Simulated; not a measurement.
**BGeHCl (quartet): inputs that go wrong at distance B2–Ge3 = 2.007 Å**

3 inputs are run for BGeHCl (quartet) as typed; the log has to tell whether the result can be used and what must change.

The runs use an electronic-structure code, Gaussian basis; the settings change from run to run.

23 further runs of the same task are left out: 1 for a mislabelled method, 18 that didn't finish, 4 set aside as unsound or not needed.

## 1. What is computed

The geometry derives from a PBE0/def2-TZVP stationary point (not a proven minimum). One bond is set to the value named and the two fragments are kept rigid. No spin-orbit coupling is included. 

4 atoms, charge 0, spin multiplicity 4.

Atoms are counted from 1 here; the program's logs count them from 0.

Bond lengths: Cl1–B2 1.724 Å, B2–Ge3 2.007 Å, Ge3–H4 1.547 Å. Angles: Cl1–B2–Ge3 123.1°, B2–Ge3–H4 123.1°.

As a file:

```xyz
4
charge 0, multiplicity 4
Cl    0.0000   -0.1018    2.1610
B     0.0000    0.7916    0.6861
Ge    0.0000   -0.0782   -1.1229
H     0.0000    0.7246   -2.4453
```

## 2. Attempt 1

in.yaml reads:

```yaml
crystal:
  periodic: [false, false, false]
  atoms:
    - {symbol: Cl, position_ang: [0.000000, -0.101777, 2.160962]}
    - {symbol: B, position_ang: [0.000000, 0.791619, 0.686080]}
    - {symbol: Ge, position_ang: [0.000000, -0.078196, -1.122868]}
    - {symbol: H, position_ang: [0.000000, 0.724557, -2.445252]}
basis:
  gaussian: {orbitals: 6-31G, fitting: {mean_field: def2-universal-jkfit}}
magnetization: {spin_polarized: true, initial_magnetization: 3}
hamiltonian: {xc: hf}
multiplicity: 3
output: {forces: true, orbitals: {seedname: orbitals}}
```

Launch:

```console
$ dft run in.yaml --threads 1 --pin off --events-out ev --progress --plain --max-ram 2393MiB
```

The log of the run:

```text
Error: YAML parse error: error: line 12 column 1: unknown field `multiplicity`, expected one of crystal, accuracy, basis, kpoints, hamiltonian, magnetization, projection, total_charge, correlation, batch, efield, external_charges, scf, relax, neb, saddle, md, ramp, phonons, dielectric, real_time, elastic, magnetic_configurations, gw, evaluate, workflow, output, checkpoint, execution
  --> <input>:12:1
   |
10 | magnetization: {spin_polarized: true, initial_magnetization: 3}
11 | hamiltonian: {xc: hf}
12 | multiplicity: 3
   | ^ unknown field `multiplicity`, expected one of crystal, accuracy, basis, kpoints, hamiltonian, magnetization, projection, total_charge, correlation, batch, efield, external_charges, scf, relax, neb, saddle, md, ramp, phonons, dielectric, real_time, elastic, magnetic_configurations, gw, evaluate, workflow, output, checkpoint, execution
13 | output: {forces: true, orbitals: {seedname: orbitals}}
   |
```

Run time: 0.03 s. Hardware: 1 thread of Arm Neoverse V1, shared host.

What is wrong: The run was refused. The input holds a key that the program doesn't read here. Cure: remove it or spell it as the reference does.

## 3. Attempt 2

in.yaml reads:

```yaml
crystal:
  periodic: [false, false, false]
  atoms:
    - {symbol: Cl, position_ang: [0.000000, -0.101777, 2.160962]}
    - {symbol: B, position_ang: [0.000000, 0.791619, 0.686080]}
    - {symbol: Ge, position_ang: [0.000000, -0.078196, -1.122868]}
    - {symbol: H, position_ang: [0.000000, 0.724557, -2.445252]}
basis:
  gaussian: {orbitals: cc-pVDZ}
magnetization: {spin_polarized: false, initial_magnetization: 4}
hamiltonian: {xc: hf}
output: {orbitals: {seedname: orbitals}}
```

Same command.

The log of the run:

```text
Error: a molecule whose nuclei and cores have a total charge of 55 cannot have a net charge of 0 together with 4 unpaired electrons
```

Run time: 0.03 s. Hardware: 1 thread of Arm Neoverse V1, shared host.

**Diagnosis.** The run was refused. The number of unpaired electrons doesn't fit the electron count. Cure: make charge and initial_magnetization agree.

## 4. Attempt 3

in.yaml reads:

```yaml
crystal:
  periodic: [false, false, false]
  atoms:
    - {symbol: Cl, position_ang: [0.000000, -0.101777, 2.160962]}
    - {symbol: B, position_ang: [0.000000, 0.791619, 0.686080]}
    - {symbol: Ge, position_ang: [0.000000, -0.078196, -1.122868]}
    - {symbol: H, position_ang: [0.000000, 0.724557, -2.445252]}
basis:
  gaussian: {orbitals: cc-pVDZ}
magnetization: {spin_polarized: false, initial_magnetization: 3}
correlation: {method: mp2, frozen_orbitals: {Cl: 9}}
```

Same command.

The log of the run:

```text
Functional definition: HF
  name "HF"
  cite "Fock, Z. Phys. 61, 126 (1930) doi:10.1007/BF01340294"
  parent pbe
  exchange = exact_x
  correlation = 0
Error: "frozen_orbitals" has no count for B
```

Run time: 0.03 s. Hardware: 1 thread of Arm Neoverse V1, shared host.

What is wrong: The run was refused. The frozen-orbital counts are incomplete or too large. Cure: leave frozen_orbitals out, or give each element a count that its core has.

## 5. Summary

```tsv
attempt	level	ended	cause	time
1	HF/6-31G	refused	the input holds a key that the program doesn't read here	0.03 s
2	HF/cc-pVDZ	refused	the number of unpaired electrons doesn't fit the electron count	0.03 s
3	MP2 on ROHF/cc-pVDZ	refused	the frozen-orbital counts are incomplete or too large	0.03 s
```

3 refused.
